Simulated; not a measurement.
# Al: varying the input

The task: vary one input for Al at random, run each variation, and where one fails, undo its changes one group at a time.

This is Al in the bcc structure; at room conditions it is fcc.

Program: an electronic-structure code. Level of theory: DFT PBE, scalar-relativistic, plane waves, PAW for the reference; the trials change it, as their inputs show. These are calculated values, not measurements.

25 further runs of the same task are left out: 2 for a known fault of the program, 8 that didn't finish, 15 set aside as unsound or not needed.

### Step 1. The starting structure

The structure is cubic, space group Im-3m (No. 229). Conventional cell: a = 3.182 Å, b = 3.182 Å, c = 3.182 Å, α = 90.00°, β = 90.00°, γ = 90.00°. Al (site symmetry m-3m) has 8 Al at 2.76 Å as nearest neighbours.

Structure file:

```cif
data_structure
_symmetry_space_group_name_H-M 'Im-3m'
_symmetry_Int_Tables_number 229
_cell_length_a 3.1824
_cell_length_b 3.1824
_cell_length_c 3.1824
_cell_angle_alpha 90.000
_cell_angle_beta 90.000
_cell_angle_gamma 90.000
_cell_volume 32.23
loop_
_atom_site_label
_atom_site_type_symbol
_atom_site_symmetry_multiplicity
_atom_site_Wyckoff_symbol
_atom_site_fract_x
_atom_site_fract_y
_atom_site_fract_z
_atom_site_occupancy
Al1 Al 2 a 0.00000 0.00000 0.00000 1
```

Source of the structure: the Materials Project (structure only). It is taken as it stands there.

### Step 2. The reference input

input.yaml

```yaml
crystal:
  lattice:
    - [-1.59121869, 1.59121869, 1.59121869]
    - [1.59121869, -1.59121869, 1.59121869]
    - [1.59121869, 1.59121869, -1.59121869]
  atoms:
    - { symbol: Al, position: [0.0, 0.0, 0.0] }
basis:
  ecutwfc: 420
kpoints:
  mp_grid: { grid: [10, 10, 10] }
hamiltonian:
  xc: pbe
scf:
  occupations: { method: gaussian, width: 0.1 }
output:
  forces: true
  stress: true
  eigenvalues: true
```

Its results, from an earlier run: -537.4113 eV/atom at zero smearing, pressure 4.32 GPa, largest force 0.000 eV/Å, no gap on the mesh, in 6 SCF cycles and 0.81 s.

Settings here are deliberately varied, not converged. Energies are extrapolated to zero smearing. Many trials also carry a cap on SCF cycles, which stays when other changes are undone.

### Step 3. Trial 1

Edit input.yaml of step 2 so:

```diff
@@ -6,3 +6,4 @@
   atoms:
-    - { symbol: Al, position: [0.0, 0.0, 0.0] }
+    - { symbol: Al, position: [0.1094598546, 0.3048707017, 0.1470847099] }
+total_charge: -0.1
 basis:
@@ -15,2 +16,3 @@
   occupations: { method: gaussian, width: 0.1 }
+  max_iter: 58
 output:
```

Started as:

```
$ dft run input.yaml --threads 1 --pin off --max-ram 1331MiB --backend cpu --events-out ev --progress --plain --runs-dir out
```

The log of the run, cut to the lines that bear on the results:

```text
Warning: RAYON_NUM_THREADS=1 ignored (pool sized by the plan → 1); use --threads N
[...]
Pseudopotentials: kind: paw
Pseudopotential: Al, paw, valence charge 3, recommended cutoff 420 eV (normal), Al.paw
Functional definition: PBE
[...]
Crystal: 1 atoms, lattice volume = 16.116 Å³
Basis set: ecut = 420 eV, 321 PW (Γ), exchange–correlation on 40×40×40 points (8 copies of the dense FFT grid, shifted against one another)
Bands: 6, of which v1, the nominal top of the filled ones, is band 2 counted from 1 (1 counted from 0)
Symmetry: 48 space group operations
Space group: Im-3m (ITA 229), of the structure as read, at distance tolerance 2.5e-5 Å
k-points: 47 of 1000
[...]
SCF iter   1: F=—  HF=-536.582268 eV  |F-HF|=—  |Δ(HF+E_count)|=         —  Δρ=5.00e-4  dr2=1.88e-5  ethr=1.77e-3  ⟨swp⟩=4.6  Hψ=2459  notcnv=0
[...]
SCF iter   6: F=-536.582077 eV  HF=-536.582077 eV  |F-HF|=0.00e0  |Δ(HF+E_count)|=  4.55e-13  Δρ=3.06e-9  dr2=4.69e-16  ethr=1.00e-12  ⟨swp⟩=2.1  Hψ=939  notcnv=0
[...]
SCF converged after 6 iterations
Free energy (F): -536.582077 eV
[...]
E sigma→0 (E₀):  -536.580998 eV
Entropy (-TS):   -0.002158 eV (-2.158 meV/atom)
Fermi energy:    8.431968 eV
[...]
--- Forces (eV/Å), atoms counted from 1 ---
  atom   1  Al    -0.00000000    -0.00000000     0.00000000
[...]
--- Stress (GPa, compression-positive) ---
       -0.840628      -0.000000      -0.000000
       -0.000000      -0.840628      -0.000000
        0.000000      -0.000000      -0.840628
  P = ⅓ Tr σ = -0.8406 GPa (-8.406 kbar)
--- Band table (eV; the first three rows and the last of 47) ---
  k-point 0: bands = ["-3.1856", "21.4039", "21.4039", "21.4039", "23.1798", "23.1798"]
[...]
```

It took 0.96 s on 1 thread of an Arm CPU, shared host; peak memory 0.23 GiB.

The run converges in 6 SCF iterations on 47 irreducible k-points: pressure -0.84 GPa (with the neutralising background of the charged cell), no gap on the mesh.

### Step 4. Trial 2

input.yaml

```yaml
crystal:
  lattice:
    - [-1.59121869, 1.59121869, 1.59121869]
    - [1.59121869, -1.59121869, 1.59121869]
    - [1.59121869, 1.59121869, -1.59121869]
  atoms:
    - { symbol: Al, position: [0.0842167077, 0.0714281526, 0.133121514] }
basis:
  ecutwfc: 420
kpoints:
  mp_grid: { grid: [4, 4, 4], shift: [0.5, 0.5, 0.5] }
hamiltonian:
  xc: rpbe
scf:
  occupations: { method: fermi_dirac, width: 0.0065 }
  n_extra_bands: 20
  max_iter: 20
output:
  forces: true
  stress: true
  eigenvalues: true
  dos: { projected: true }
```

Started as:

```
$ dft run input.yaml --threads 1 --pin off --max-ram 1331MiB --backend cpu --events-out ev --progress --plain --runs-dir out
```

The log of the run, cut to the lines that bear on the results:

```text
Warning: RAYON_NUM_THREADS=1 ignored (pool sized by the plan → 1); use --threads N
scf.n_extra_bands = 20 over 2 filled bands (N_el = 3.0): the run solves 22 bands
[...]
Pseudopotentials: kind: paw
Pseudopotential: Al, paw, valence charge 3, recommended cutoff 420 eV (normal), Al.paw
Functional definition: RPBE
[...]
Crystal: 1 atoms, lattice volume = 16.116 Å³
Basis set: ecut = 420 eV, 321 PW (Γ), exchange–correlation on 40×40×40 points (8 copies of the dense FFT grid, shifted against one another)
Bands: 22, of which v1, the nominal top of the filled ones, is band 2 counted from 1 (1 counted from 0)
Symmetry: 48 space group operations
Space group: Im-3m (ITA 229), of the structure as read, at distance tolerance 2.5e-5 Å
k-points: 6 of 64
[...]
SCF iter   1: F=—  HF=-540.339660 eV  |F-HF|=—  |Δ(HF+E_count)|=         —  Δρ=9.29e-4  dr2=6.07e-5  ethr=1.77e-3  ⟨swp⟩=4.3  Hψ=638  notcnv=0  defer=43
[...]
SCF iter   6: F=-540.339635 eV  HF=-540.339635 eV  |F-HF|=1.14e-13  |Δ(HF+E_count)|=  7.62e-12  Δρ=2.10e-8  dr2=3.51e-14  ethr=1.00e-12  ⟨swp⟩=7.3  Hψ=716  notcnv=0
[...]
SCF converged after 6 iterations
Free energy (F): -540.339635 eV
[...]
E sigma→0 (E₀):  -540.338537 eV
Entropy (-TS):   -0.002196 eV (-2.196 meV/atom)
Fermi energy:    8.451179 eV
[...]
--- Forces (eV/Å), atoms counted from 1 ---
  atom   1  Al    -0.00000000    -0.00000000     0.00000000
[...]
--- Stress (GPa, compression-positive) ---
        7.943939       0.000000       0.000000
       -0.000000       7.943939       0.000000
        0.000000      -0.000000       7.943939
  P = ⅓ Tr σ = 7.9439 GPa (79.439 kbar)
--- Band table (eV; the first three rows and the last of 6) ---
  k-point 0: bands = ["-0.2865", "13.1759", "13.1759", "14.2862", "25.7692", "25.7692", "25.9862", "25.9862", "29.7313", "29.7353", "39.0076", "39.0076", "39.9850", "42.9302", "42.9302", "48.4340", "54.3715", "56.3591", "56.3591", "62.8721", "62.8721", "66.5185"]
[...]
```

It took 0.74 s on 1 thread of an Arm CPU, shared host; peak memory 0.22 GiB.

The run converges in 6 SCF iterations on 6 irreducible k-points: pressure 7.94 GPa, no gap on the mesh.

### Step 5. Trial 3

Edit input.yaml of step 2 so:

```diff
@@ -9,2 +9,3 @@
   ecutwfc: 420
+  ecutrho_ratio: 12
 kpoints:
@@ -14,3 +15,4 @@
 scf:
-  occupations: { method: gaussian, width: 0.1 }
+  occupations: { method: cold, width: 0.011 }
+  max_iter: 20
 output:
```

Started as:

```
$ dft run input.yaml --threads 1 --pin off --max-ram 1331MiB --backend cpu --events-out ev --progress --plain --runs-dir out
```

The log of the run, cut to the lines that bear on the results:

```text
Warning: RAYON_NUM_THREADS=1 ignored (pool sized by the plan → 1); use --threads N
[...]
Pseudopotentials: kind: paw
Pseudopotential: Al, paw, valence charge 3, recommended cutoff 420 eV (normal), Al.paw
Functional definition: PBE
[...]
Crystal: 1 atoms, lattice volume = 16.116 Å³
Basis set: ecut = 420 eV, 321 PW (Γ), exchange–correlation on 64×64×64 points (8 copies of the dense FFT grid, shifted against one another)
Bands: 6, of which v1, the nominal top of the filled ones, is band 2 counted from 1 (1 counted from 0)
Symmetry: 48 space group operations
Space group: Im-3m (ITA 229), of the structure as read, at distance tolerance 2.5e-5 Å
k-points: 47 of 1000
[...]
SCF iter   1: F=—  HF=-537.410819 eV  |F-HF|=—  |Δ(HF+E_count)|=         —  Δρ=4.15e-4  dr2=6.26e-6  ethr=1.77e-3  ⟨swp⟩=4.9  Hψ=2546  notcnv=0
[...]
SCF iter   3: F=-537.410831 eV  HF=-537.410831 eV  |F-HF|=4.62e-10  |Δ(HF+E_count)|=   3.42e-6  S|Δr|=    0.00e0  Δρ=7.69e-6  dr2=5.96e-9  ethr=3.33e-9  ⟨swp⟩=3.1  Hψ=1155  notcnv=0
[...]
SCF converged after 3 iterations
Stability not checked: this state was not tested for a lower state beside it, because cold or Methfessel-Paxton smearing, or corrected tetrahedra, fill the levels in a way that the test cannot read (fill_not_monotonic; see scf.lower_state_search)
Free energy (F): -537.410831 eV
[...]
E sigma→0 (E₀):  -537.410803 eV
Entropy (-TS):   -0.000086 eV (-0.086 meV/atom)
Fermi energy:    8.171374 eV
[...]
--- Forces (eV/Å), atoms counted from 1 ---
  atom   1  Al    -0.00000000     0.00000000    -0.00000000
[...]
--- Stress (GPa, compression-positive) ---
        4.258622       0.000000       0.000000
        0.000000       4.258622      -0.000000
        0.000000       0.000000       4.258622
  P = ⅓ Tr σ = 4.2586 GPa (42.586 kbar)
--- Band table (eV; the first three rows and the last of 47) ---
  k-point 0: bands = ["-3.0959", "21.4882", "21.4882", "21.4882", "23.2508", "23.2508"]
[...]
```

Wall time 0.92 s (1 thread of an Arm CPU, shared host); peak memory 0.25 GiB.

The run converges in 3 SCF iterations on 47 irreducible k-points: energy 0.49 meV per atom above the reference, pressure 4.26 GPa, no gap on the mesh.

### Step 6. Trial 4

Edit input.yaml of step 2 so:

```diff
@@ -7,4 +7,3 @@
     - { symbol: Al, position: [0.0, 0.0, 0.0] }
-basis:
-  ecutwfc: 420
+basis: {}
 kpoints:
@@ -12,3 +11,3 @@
 hamiltonian:
-  xc: pbe
+  xc: blyp
 scf:
@@ -18,2 +17,2 @@
   stress: true
-  eigenvalues: true
+  eigenvalues: false
```

Started as:

```
$ dft run input.yaml --threads 1 --pin off --max-ram 1331MiB --backend cpu --events-out ev --progress --plain --runs-dir out
```

The log of the run, cut to the lines that bear on the results:

```text
settings of this run that can trade accuracy for cost: output.eigenvalues: false. Do not mix this run's numbers with those of runs without the same settings; the input reference describes each key
Warning: RAYON_NUM_THREADS=1 ignored (pool sized by the plan → 1); use --threads N
[...]
Pseudopotentials: kind: paw
Pseudopotential: Al, paw, valence charge 3, recommended cutoff 420 eV (normal), Al.paw
Functional definition: BLYP
[...]
Crystal: 1 atoms, lattice volume = 16.116 Å³
Basis set: ecut = 420 eV, 321 PW (Γ), exchange–correlation on 40×40×40 points (8 copies of the dense FFT grid, shifted against one another)
Bands: 6, of which v1, the nominal top of the filled ones, is band 2 counted from 1 (1 counted from 0)
Symmetry: 48 space group operations
Space group: Im-3m (ITA 229), of the structure as read, at distance tolerance 2.5e-5 Å
k-points: 47 of 1000
[...]
SCF iter   1: F=—  HF=-540.393083 eV  |F-HF|=—  |Δ(HF+E_count)|=         —  Δρ=4.63e-3  dr2=3.63e-3  ethr=1.77e-3  ⟨swp⟩=4.7  Hψ=2495  notcnv=0
[...]
SCF iter   6: F=-540.392608 eV  HF=-540.392608 eV  |F-HF|=0.00e0  |Δ(HF+E_count)|=  4.79e-11  Δρ=2.82e-8  dr2=6.43e-14  ethr=1.04e-12  ⟨swp⟩=1.0  Hψ=733  notcnv=0
[...]
SCF converged after 6 iterations
Free energy (F): -540.392608 eV
[...]
E sigma→0 (E₀):  -540.391599 eV
Entropy (-TS):   -0.002018 eV (-2.018 meV/atom)
Fermi energy:    8.633343 eV
[...]
--- Forces (eV/Å), atoms counted from 1 ---
  atom   1  Al    -0.00000000     0.00000000     0.00000000
[...]
--- Stress (GPa, compression-positive) ---
        8.022018      -0.000000      -0.000000
       -0.000000       8.022018      -0.000000
       -0.000000      -0.000000       8.022018
  P = ⅓ Tr σ = 8.0220 GPa (80.220 kbar)
settings of this run that can trade accuracy for cost: output.eigenvalues: false. Do not mix this run's numbers with those of runs without the same settings; the input reference describes each key
```

It took 0.92 s on 1 thread of an Arm CPU, shared host; peak memory 0.23 GiB.

The run converges in 6 SCF iterations on 47 irreducible k-points: pressure 8.02 GPa.

### Step 7. Trial 5

Edit input.yaml of step 2 so:

```diff
@@ -8,9 +8,12 @@
 basis:
-  ecutwfc: 420
+  ecutwfc: 500
 kpoints:
-  mp_grid: { grid: [10, 10, 10] }
+  mp_grid: { grid: [3, 4, 1] }
 hamiltonian:
-  xc: pbe
+  xc: r2scan
+  dispersion: rvv10
 scf:
-  occupations: { method: gaussian, width: 0.1 }
+  occupations: { method: tetrahedron_uncorrected }
+  n_extra_bands: 0
+  max_iter: 86
 output:
```

Started as:

```
$ dft run input.yaml --threads 1 --pin off --max-ram 1331MiB --backend cpu --events-out ev --progress --plain --runs-dir out
```

The log of the run:

```text
Error: inconsistent input (scf.n_extra_bands, scf.occupations.method): n_bands = 2 leaves no empty band above the 2 bands per channel that the deck's 3 electrons occupy, and the occupations search for the Fermi level (a smearing at a finite width, or tetrahedra): a level found among occupied bands alone can fill a metal as an insulator; raise scf.n_extra_bands until at least 3 bands are solved (omitted, it auto-derives to 6) (see scf.n_extra_bands in the input reference)
```

It took 0.13 s on 1 thread, shared host; peak memory 0.07 GiB.

The program refuses the input.

[end of part 1 of 2]
